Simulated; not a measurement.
## Molecular dynamics of Li₇B₄O₁₀, charge -1

input.yaml

```yaml
crystal:
  lattice:
    - [4.829852, -3.589237, 0.0]
    - [4.829852, 3.589237, 0.0]
    - [-1.954629, 0.0, 5.733038]
  atoms:
    - { symbol: Li, position: [0.60349409, 0.14686204, 0.30328108] }
    - { symbol: Li, position: [0.34537214, 0.36617242, 0.01166454] }
    - { symbol: Li, position: [0.10946435, 0.66467126, 0.668234] }
    - { symbol: Li, position: [0.59740712, 0.66135, 0.49256621] }
    - { symbol: Li, position: [0.91544453, 0.31982716, 0.3309768] }
    - { symbol: Li, position: [0.65254348, 0.64025492, 0.98341969] }
    - { symbol: Li, position: [0.28501375, 0.97805561, 0.73928619] }
    - { symbol: B, position: [0.0321414, 0.7748709, 0.32119427] }
    - { symbol: B, position: [0.72529896, 0.08107035, 0.86522728] }
    - { symbol: B, position: [0.20744993, 0.96799109, 0.12000548] }
    - { symbol: B, position: [0.91720923, 0.27095627, 0.67376193] }
    - { symbol: O, position: [0.2831322, 0.16928112, 0.17387484] }
    - { symbol: O, position: [0.12187745, 0.32784187, 0.67664029] }
    - { symbol: O, position: [0.25964085, 0.71646161, 0.45041283] }
    - { symbol: O, position: [0.00782143, 0.97190336, 0.22554991] }
    - { symbol: O, position: [0.68318804, 0.29083365, 1.0220445] }
    - { symbol: O, position: [0.29459246, 0.75684719, -0.00374305] }
    - { symbol: O, position: [0.92124001, 0.06372656, 0.75308928] }
    - { symbol: O, position: [0.69231834, 0.36438312, 0.55956117] }
    - { symbol: O, position: [0.85217166, 0.67941773, 0.31116858] }
    - { symbol: O, position: [0.60675402, 0.90867234, 0.78510549] }
total_charge: -1
basis:
  ecutwfc: 420.0
kpoints:
  mp_grid: { grid: [2, 2, 2] }
hamiltonian:
  xc: pbe
scf:
  occupations: { method: fermi_dirac, width: 0.05 }
  lower_state_search: "off"
md:
  timestep: 1
  n_steps: 180
  ensemble: nve
  temperature: 910.0
  initial_velocities: maxwell_boltzmann
  seed: 449645
```

Run as:

```bash
$ dft run input.yaml --threads 1 --pin off --max-ram 3072MiB --backend cpu --events-out ev --progress --plain --runs-dir out
```

It goes on from the last frame of an earlier run, with new velocities.

Output, in part (step lines):

```
md step     0: t =     0.00 fs  T =   910.0 K  F+E_penalty+E_count = -7747.63286468 eV  E_kin = 2.352532 eV  conserved = -7745.28033270 eV  (10 SCF iters)
md step     1: t =     1.00 fs  T =   889.2 K  F+E_penalty+E_count = -7747.57837985 eV  E_kin = 2.298846 eV  conserved = -7745.27953429 eV  (8 SCF iters)
md step     2: t =     2.00 fs  T =   856.2 K  F+E_penalty+E_count = -7747.49171778 eV  E_kin = 2.213363 eV  conserved = -7745.27835481 eV  (8 SCF iters)
md step     3: t =     3.00 fs  T =   818.1 K  F+E_penalty+E_count = -7747.39199237 eV  E_kin = 2.115009 eV  conserved = -7745.27698374 eV  (8 SCF iters)
md step     4: t =     4.00 fs  T =   783.4 K  F+E_penalty+E_count = -7747.30110533 eV  E_kin = 2.025353 eV  conserved = -7745.27575218 eV  (8 SCF iters)
md step     5: t =     5.00 fs  T =   759.5 K  F+E_penalty+E_count = -7747.23846290 eV  E_kin = 1.963412 eV  conserved = -7745.27505096 eV  (5 SCF iters)
md step     6: t =     6.00 fs  T =   750.4 K  F+E_penalty+E_count = -7747.21498109 eV  E_kin = 1.939825 eV  conserved = -7745.27515579 eV  (4 SCF iters)
md step     7: t =     7.00 fs  T =   755.4 K  F+E_penalty+E_count = -7747.22897015 eV  E_kin = 1.952909 eV  conserved = -7745.27606100 eV  (4 SCF iters)
[... lines left out ...]
md step   180: t =   180.00 fs  T =   760.4 K  F+E_penalty+E_count = -7747.24174917 eV  E_kin = 1.965680 eV  conserved = -7745.27606920 eV  (8 SCF iters)
```

The steps, from the saved trajectory:

```
time (fs)  T (K)  potential energy less start (eV)  conserved less start (meV/atom)
      0.0    910                             0.000                             0.00
      6.0    750                             0.418                             0.25
     12.0    759                             0.391                             0.02
     18.0    505                             1.053                             0.29
     24.0    633                             0.717                             0.04
     30.0    605                             0.794                             0.25
     36.0    808                             0.263                            -0.01
     42.0    729                             0.472                             0.19
     48.0    734                             0.458                             0.13
     54.0    701                             0.544                             0.15
     60.0    740                             0.442                             0.14
     66.0    804                             0.275                             0.12
     72.0    769                             0.367                             0.13
     78.0    705                             0.532                             0.13
     84.0    671                             0.621                             0.12
     90.0    669                             0.627                             0.14
     96.0    710                             0.520                             0.13
    102.0    760                             0.391                             0.11
    108.0    777                             0.346                             0.09
    114.0    660                             0.651                             0.18
    120.0    652                             0.669                             0.14
    126.0    747                             0.425                             0.13
    132.0    868                             0.110                             0.09
    138.0    807                             0.269                             0.17
    144.0    729                             0.471                             0.13
    150.0    655                             0.661                             0.13
    156.0    582                             0.851                             0.17
    162.0    533                             0.979                             0.15
    168.0    573                             0.875                             0.14
    174.0    714                             0.510                             0.11
    180.0    760                             0.391                             0.20
```

All steps were run. The conserved energy stayed within 0.29 meV per atom of its start (net change 0.2 meV per atom), so the integration is sound. A run of 0.18 ps of so small a system gives no equilibrium averages. Limits of this set-up: coarse k mesh, charged cell in a uniform background, uncorrected.

Mean squared displacements from the first frame to the last, about the centre of mass: Li 0.94 Å², B 0.06 Å², O 0.11 Å².

Last frame:

```xyz
21
Lattice="4.8299 -3.5892 0.0000 4.8299 3.5892 0.0000 -1.9546 0.0000 5.7330" Properties=species:S:1:pos:R:3
Li 3.418 -1.826 1.212
Li 3.549 0.597 0.337
Li 2.981 0.060 3.668
Li 5.136 0.381 2.586
Li 6.317 -2.644 2.151
Li 4.406 0.066 5.615
Li 4.178 2.458 4.406
B 3.210 2.715 1.930
B 2.088 -2.115 4.729
B 5.535 2.618 0.902
B 4.284 -2.170 3.825
O 2.013 -0.564 1.169
O 0.664 0.788 4.017
O 3.402 1.428 2.622
O 4.534 3.378 1.584
O 2.572 -1.087 5.532
O 5.107 1.613 0.175
O 3.099 -2.891 4.206
O 4.098 -1.034 3.059
O 6.853 -0.356 1.557
O 5.553 1.233 4.568
```

The run took 9.9 min on 1 thread of Arm Neoverse V2, with other jobs on the host, peak memory 0.52 GiB.
